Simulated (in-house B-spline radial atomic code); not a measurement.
# Re³³⁺: excited configurations

Aim: the energies of several excited configurations of Re³³⁺ above a reference configuration, each from its own self-consistent run.

The numbers are computed with in-house B-spline radial atomic code version 1 (Dirac-Hartree-Fock, average of configuration, Fermi nucleus, basis-set limit), except any that are marked as measured or tabulated.

## 1. The system

```
element       : rhenium (Z = 75)
charge        : +33
electrons     : 42
configuration : [Kr] 4d6
Hamiltonian   : Dirac-Coulomb
nucleus       : Fermi, rms radius 5.370 fm
```

The outer shells:

[Kr] 4d6
```
[Kr] core
4d [↑↓][↑ ][↑ ][↑ ][↑ ]
```

The boxes draw the filling by Hund's rule, which heavy ions in jj coupling don't follow; these runs average over all states of the configuration.

Settings, as recorded:

```ini
Z = 75
electrons = 42.0
configuration = [Kr] 4d6
hamiltonian = dirac
method = hf
spin_polarised = False
nucleus = fermi
rms_radius = 5.3698
mass_number = 187
atomic_mass = 186.955752217
speed_of_light = 137.035999084
```

From the earlier run of the reference: total energy -16119.601859 hartree. Levels, eight at most:

| orbital | occupation | energy (eV) | <r> (bohr) |
| --- | --- | --- | --- |
| 3p3/2 | 4 | -3702.69 | 0.1995 |
| 3d3/2 | 4 | -3286.44 | 0.1747 |
| 3d5/2 | 6 | -3217.15 | 0.1791 |
| 4s1/2 | 2 | -1804.88 | 0.4078 |
| 4p1/2 | 2 | -1691.80 | 0.4066 |
| 4p3/2 | 4 | -1597.77 | 0.4290 |
| 4d3/2 | 2.4 | -1422.79 | 0.4219 |
| 4d5/2 | 3.6 | -1403.43 | 0.4285 |

## 2. Configuration [Kr] 4d5 8s1

Changes to the settings of step 1:

```diff
@@ -2,3 +2,3 @@
 electrons = 42.0
-configuration = [Kr] 4d6
+configuration = [Kr] 4d5 8s1
 hamiltonian = dirac
```

Main fields of the result record, rounded:

```text
status: converged
scf [iteration, energy, orbital gradient]:
  - [1, -15989.907979, 6.67]
  - [2, -16075.8609268, 1.23]
  - [3, -16078.8418015, 0.492]
  - [4, -16079.3257421, 0.196]
  - [5, -16079.4152039, 0.0402]
  - [6, -16079.4188949, 0.000479]
  - [7, -16079.4188955, 1.5e-05]
  - [8, -16079.4188955, 1.88e-07]
energy [hartree]: {"total": -16079.4188955, "kinetic": 18255.1967572, "nuclear": -38071.5799971, "coulomb": 4007.0505704, "exact_exchange": -270.086226027}
breit [hartree]: {"gaunt": 19.95493, "retardation": -2.099343, "frequency_dependence": -0.3603191}
qed [hartree]: {"self_energy": 14.77198, "uehling": -2.813844, "wichmann_kroll": 0.1140024}
recoil [hartree]: 0.02990285
total_with_corrections [hartree]: -16049.8215876
orbitals [hartree, bohr; first row names the columns]:
  - ["name", "occ", "eps", "<r>"]
  - ["1s1/2", 2.0, -2700.8859, 0.018037]
  - ["2s1/2", 2.0, -514.78411, 0.075531]
  - ["2p1/2", 2.0, -493.72619, 0.062537]
  - ["2p3/2", 4.0, -440.73292, 0.070562]
  - ["3s1/2", 2.0, -159.05454, 0.19494]
  - ["3p1/2", 2.0, -149.77966, 0.18519]
  - ["3p3/2", 4.0, -137.88462, 0.19929]
  - ["3d3/2", 4.0, -122.62159, 0.17448]
  - ["3d5/2", 6.0, -120.06812, 0.17883]
  - ["4s1/2", 2.0, -67.719994, 0.40592]
  - ["4p1/2", 2.0, -63.539029, 0.4046]
  - ["4p3/2", 4.0, -60.041824, 0.42667]
  - ["4d3/2", 2.0, -53.695957, 0.41878]
  - ["4d5/2", 3.0, -52.97383, 0.42532]
  - ["8s1/2", 1.0, -11.62976, 2.1984]
sum_r [bohr^k]: {"-1": 507.6532, "1": 11.56241, "2": 8.728885}
energy_minus_base [hartree]: 40.1829635
energy_minus_base_with_corrections [hartree]: 40.1656185
```

It took 0.53 s on 1 thread, shared host.

energy_minus_base is the energy less that of the reference run.

## 3. Run with [Ar] 3d10 4s2 4p5 4d7

Changes to the settings of step 2:

```diff
@@ -2,3 +2,3 @@
 electrons = 42.0
-configuration = [Kr] 4d5 8s1
+configuration = [Ar] 3d10 4s2 4p5 4d7
 hamiltonian = dirac
```

Result record:

```text
status: converged
scf [iteration, energy, orbital gradient]:
  - [1, -16024.7576353, 7.98]
  - [2, -16107.7858501, 1.24]
  - [3, -16110.9371874, 0.488]
  - [4, -16111.4367237, 0.192]
  - [5, -16111.5264147, 0.0409]
  - [6, -16111.5304268, 0.000794]
  - [7, -16111.530428, 1.1e-05]
  - [8, -16111.530428, 2.05e-07]
energy [hartree]: {"total": -16111.530428, "kinetic": 18282.2246373, "nuclear": -38201.6964597, "coulomb": 4079.50348351, "exact_exchange": -271.562089163}
breit [hartree]: {"gaunt": 19.93709, "retardation": -2.097842, "frequency_dependence": -0.3575599}
qed [hartree]: {"self_energy": 14.75896, "uehling": -2.812261, "wichmann_kroll": 0.1139349}
recoil [hartree]: 0.02988625
total_with_corrections [hartree]: -16081.9582201
orbitals [hartree, bohr; first row names the columns]:
  - ["name", "occ", "eps", "<r>"]
  - ["1s1/2", 2.0, -2699.0291, 0.018037]
  - ["2s1/2", 2.0, -512.76292, 0.075536]
  - ["2p1/2", 2.0, -491.71249, 0.062545]
  - ["2p3/2", 4.0, -438.71455, 0.070574]
  - ["3s1/2", 2.0, -157.22358, 0.19514]
  - ["3p1/2", 2.0, -147.92256, 0.1856]
  - ["3p3/2", 4.0, -136.05582, 0.19981]
  - ["3d3/2", 4.0, -120.78624, 0.1747]
  - ["3d5/2", 6.0, -118.24075, 0.17906]
  - ["4s1/2", 2.0, -66.206886, 0.40782]
  - ["4p1/2", 1.6667, -62.222241, 0.4064]
  - ["4p3/2", 3.3333, -58.772642, 0.42866]
  - ["4d3/2", 2.8, -52.224823, 0.42195]
  - ["4d5/2", 4.2, -51.514504, 0.42858]
sum_r [bohr^k]: {"-1": 509.3881, "1": 9.831718, "2": 3.597612}
energy_minus_base [hartree]: 8.07143101
energy_minus_base_with_corrections [hartree]: 8.02898612
```

It took 0.44 s on 1 thread, shared host.

## 4. Configuration [Ar] 3d9 4s2 4p6 4d6 7p1

Changes to the settings of step 3:

```diff
@@ -2,3 +2,3 @@
 electrons = 42.0
-configuration = [Ar] 3d10 4s2 4p5 4d7
+configuration = [Ar] 3d9 4s2 4p6 4d6 7p1
 hamiltonian = dirac
```

Result record:

```text
status: converged
scf [iteration, energy, orbital gradient]:
  - [1, -15923.3617351, 6.85]
  - [2, -16012.1921311, 1.1]
  - [3, -16015.1795876, 0.442]
  - [4, -16015.6679388, 0.177]
  - [5, -16015.7597004, 0.0354]
  - [6, -16015.7632451, 0.000491]
  - [7, -16015.7632458, 1.21e-05]
  - [8, -16015.7632458, 2.06e-07]
energy [hartree]: {"total": -16015.7632458, "kinetic": 18192.6924206, "nuclear": -37891.0906829, "coulomb": 3947.11406641, "exact_exchange": -264.479049875}
breit [hartree]: {"gaunt": 19.86281, "retardation": -2.090735, "frequency_dependence": -0.3611028}
qed [hartree]: {"self_energy": 14.77596, "uehling": -2.814366, "wichmann_kroll": 0.1140251}
recoil [hartree]: 0.02990095
total_with_corrections [hartree]: -15986.2467432
orbitals [hartree, bohr; first row names the columns]:
  - ["name", "occ", "eps", "<r>"]
  - ["1s1/2", 2.0, -2703.338, 0.018037]
  - ["2s1/2", 2.0, -517.16972, 0.0755]
  - ["2p1/2", 2.0, -496.14358, 0.062508]
  - ["2p3/2", 4.0, -443.12186, 0.070519]
  - ["3s1/2", 2.0, -160.4237, 0.19428]
  - ["3p1/2", 2.0, -151.18717, 0.18446]
  - ["3p3/2", 4.0, -139.18529, 0.19844]
  - ["3d3/2", 3.6, -124.31692, 0.17322]
  - ["3d5/2", 5.4, -121.73259, 0.1775]
  - ["4s1/2", 2.0, -68.118794, 0.40363]
  - ["4p1/2", 2.0, -63.976079, 0.40193]
  - ["4p3/2", 4.0, -60.422389, 0.42386]
  - ["4d3/2", 2.4, -54.034641, 0.41557]
  - ["4d5/2", 3.6, -53.296689, 0.42211]
  - ["7p1/2", 0.33333, -15.314429, 1.6447]
  - ["7p3/2", 0.66667, -14.914631, 1.6895]
sum_r [bohr^k]: {"-1": 505.2467, "1": 11.22559, "2": 6.599323}
energy_minus_base [hartree]: 103.838613
energy_minus_base_with_corrections [hartree]: 103.740463
```

Wall time 0.57 s (1 thread, shared host).

## 5. Configuration [Ar] 3d10 4s2 4p5 4d6 7p1

Changes to the settings of step 4:

```diff
@@ -2,3 +2,3 @@
 electrons = 42.0
-configuration = [Ar] 3d9 4s2 4p6 4d6 7p1
+configuration = [Ar] 3d10 4s2 4p5 4d6 7p1
 hamiltonian = dirac
```

Result record:

```text
status: converged
scf [iteration, energy, orbital gradient]:
  - [1, -15985.7312166, 8.06]
  - [2, -16071.0743359, 1.24]
  - [3, -16074.1881157, 0.492]
  - [4, -16074.6873515, 0.195]
  - [5, -16074.7779638, 0.0408]
  - [6, -16074.7819189, 0.000762]
  - [7, -16074.78192, 1.02e-05]
  - [8, -16074.78192, 1.6e-07]
energy [hartree]: {"total": -16074.78192, "kinetic": 18246.0955333, "nuclear": -38064.6048072, "coulomb": 4012.33840513, "exact_exchange": -268.611051191}
breit [hartree]: {"gaunt": 19.91354, "retardation": -2.093784, "frequency_dependence": -0.3580824}
qed [hartree]: {"self_energy": 14.76226, "uehling": -2.812762, "wichmann_kroll": 0.1139557}
recoil [hartree]: 0.02987934
total_with_corrections [hartree]: -16045.2269079
orbitals [hartree, bohr; first row names the columns]:
  - ["name", "occ", "eps", "<r>"]
  - ["1s1/2", 2.0, -2700.8872, 0.018037]
  - ["2s1/2", 2.0, -514.61143, 0.075529]
  - ["2p1/2", 2.0, -493.57047, 0.062538]
  - ["2p3/2", 4.0, -440.56522, 0.070564]
  - ["3s1/2", 2.0, -158.87292, 0.19498]
  - ["3p1/2", 2.0, -149.58695, 0.18542]
  - ["3p3/2", 4.0, -137.69661, 0.19958]
  - ["3d3/2", 4.0, -122.45798, 0.17449]
  - ["3d5/2", 6.0, -119.90557, 0.17884]
  - ["4s1/2", 2.0, -67.43877, 0.40606]
  - ["4p1/2", 1.6667, -63.433085, 0.40441]
  - ["4p3/2", 3.3333, -59.943341, 0.42639]
  - ["4d3/2", 2.4, -53.477622, 0.41898]
  - ["4d5/2", 3.6, -52.7569, 0.42547]
  - ["7p1/2", 0.33333, -15.267565, 1.6496]
  - ["7p3/2", 0.66667, -14.869598, 1.6944]
sum_r [bohr^k]: {"-1": 507.5602, "1": 11.04877, "2": 6.503806}
energy_minus_base [hartree]: 44.819939
energy_minus_base_with_corrections [hartree]: 44.7602983
```

Run time: 0.58 s. Hardware: 1 thread, shared host.

## 6. Configuration [Kr] 4d5 5g1

Changes to the settings of step 5:

```diff
@@ -2,3 +2,3 @@
 electrons = 42.0
-configuration = [Ar] 3d10 4s2 4p5 4d6 7p1
+configuration = [Kr] 4d5 5g1
 hamiltonian = dirac
```

Result record:

```text
status: converged
scf [iteration, energy, orbital gradient]:
  - [1, -16002.2783517, 6.67]
  - [2, -16088.0399565, 1.23]
  - [3, -16091.1038466, 0.491]
  - [4, -16091.5970783, 0.195]
  - [5, -16091.6874381, 0.04]
  - [6, -16091.6912475, 0.000434]
  - [7, -16091.6912482, 1.84e-05]
  - [8, -16091.6912482, 3.02e-07]
energy [hartree]: {"total": -16091.6912482, "kinetic": 18266.5354347, "nuclear": -38129.1543102, "coulomb": 4041.13308927, "exact_exchange": -270.205461907}
breit [hartree]: {"gaunt": 19.94868, "retardation": -2.098551, "frequency_dependence": -0.3603403}
qed [hartree]: {"self_energy": 14.76759, "uehling": -2.813062, "wichmann_kroll": 0.1139717}
recoil [hartree]: 0.02994771
total_with_corrections [hartree]: -16062.103008
orbitals [hartree, bohr; first row names the columns]:
  - ["name", "occ", "eps", "<r>"]
  - ["1s1/2", 2.0, -2700.0933, 0.018037]
  - ["2s1/2", 2.0, -513.96622, 0.07553]
  - ["2p1/2", 2.0, -492.91503, 0.062536]
  - ["2p3/2", 4.0, -439.91889, 0.07056]
  - ["3s1/2", 2.0, -158.20712, 0.19494]
  - ["3p1/2", 2.0, -148.93702, 0.18518]
  - ["3p3/2", 4.0, -137.03965, 0.19928]
  - ["3d3/2", 4.0, -121.78226, 0.17446]
  - ["3d5/2", 6.0, -119.22794, 0.17881]
  - ["4s1/2", 2.0, -66.884569, 0.40628]
  - ["4p1/2", 2.0, -62.70879, 0.40499]
  - ["4p3/2", 4.0, -59.219701, 0.42717]
  - ["4d3/2", 2.0, -52.876952, 0.41943]
  - ["4d5/2", 3.0, -52.15714, 0.42602]
  - ["5g7/2", 0.44444, -23.913765, 0.75362]
  - ["5g9/2", 0.55556, -23.897291, 0.75474]
sum_r [bohr^k]: {"-1": 508.4208, "1": 10.12488, "2": 3.983386}
energy_minus_base [hartree]: 27.9106109
energy_minus_base_with_corrections [hartree]: 27.8841982
```

It took 0.64 s on 1 thread, shared host.

Radial density 4πr²n(r) and radial functions P(r) = rR(r):

| r (bohr) | 4πr²n | 4d5/2 | 5g9/2 |
| --- | --- | --- | --- |
| 0.00155 | 16.02 | 0.0001 | 0.0000 |
| 0.00230 | 27.73 | 0.0002 | 0.0000 |
| 0.00340 | 45.24 | 0.0005 | 0.0000 |
| 0.00503 | 68.30 | 0.0015 | 0.0000 |
| 0.00744 | 92.04 | 0.0046 | 0.0000 |
| 0.0110 | 106.2 | 0.0133 | 0.0000 |
| 0.0163 | 102.8 | 0.0374 | 0.0000 |
| 0.0241 | 94.78 | 0.0983 | 0.0000 |
| 0.0356 | 111.5 | 0.2361 | 0.0002 |
| 0.0527 | 137.4 | 0.5004 | 0.0009 |
| 0.0779 | 117.9 | 0.8685 | 0.0046 |
| 0.115 | 109.4 | 1.0882 | 0.0210 |
| 0.170 | 119.3 | 0.6444 | 0.0833 |
| 0.252 | 57.23 | -0.6502 | 0.2741 |
| 0.373 | 47.34 | -1.7109 | 0.6894 |
| 0.552 | 23.30 | -1.3183 | 1.1991 |
| 0.816 | 2.771 | -0.3651 | 1.2168 |
| 1.21 | 0.2862 | -0.0257 | 0.5312 |
| 1.79 | 0.004161 | -0.0003 | 0.0646 |
| 2.64 | 1.446e-06 | 0.0000 | 0.0012 |

Clear maxima of the radial density (full grid of the record): 0.013, 0.053, 0.14, 0.37 bohr.

## 7. The excitation energies

| net move | configuration | energy above the reference (eV) | with Breit, QED, recoil (eV) | largest <r> (bohr) |
| --- | --- | --- | --- | --- |
| 4p → 4d | [Ar] 3d10 4s2 4p5 4d7 | 219.63 | 218.48 | 0.429 |
| 4d → 5g | [Kr] 4d5 5g1 | 759.49 | 758.77 | 0.755 |
| 4d → 8s | [Kr] 4d5 8s1 | 1093.43 | 1092.96 | 2.20 |
| 4p → 7p | [Ar] 3d10 4s2 4p5 4d6 7p1 | 1219.61 | 1217.99 | 1.69 |
| 3d → 7p | [Ar] 3d9 4s2 4p6 4d6 7p1 | 2825.59 | 2822.92 | 1.69 |

Quantum defects of the promoted electron, δ = n − ζ/√(−2ε) with ζ = 34 and ε its orbital energy in hartree:

| promotion | δ |
| --- | --- |
| 4d → 5g | 0.083 |
| 4d → 8s | 0.950 |
| 4p → 7p | 0.793 |
| 3d → 7p | 0.802 |

What this shows: The energies run from 219.63 eV (4p → 4d) to 2825.59 eV (3d → 7p). 1 of them lies more than 2 % above the ionisation threshold that Koopmans' theorem gives (1403.43 eV), where such states can decay by emitting an electron. Two partly filled shells share a symmetry and can mix in the average, which may lower the energy, for: 4p → 7p; 3d → 7p. These are averages over configurations, without correlation, not spectroscopic levels.
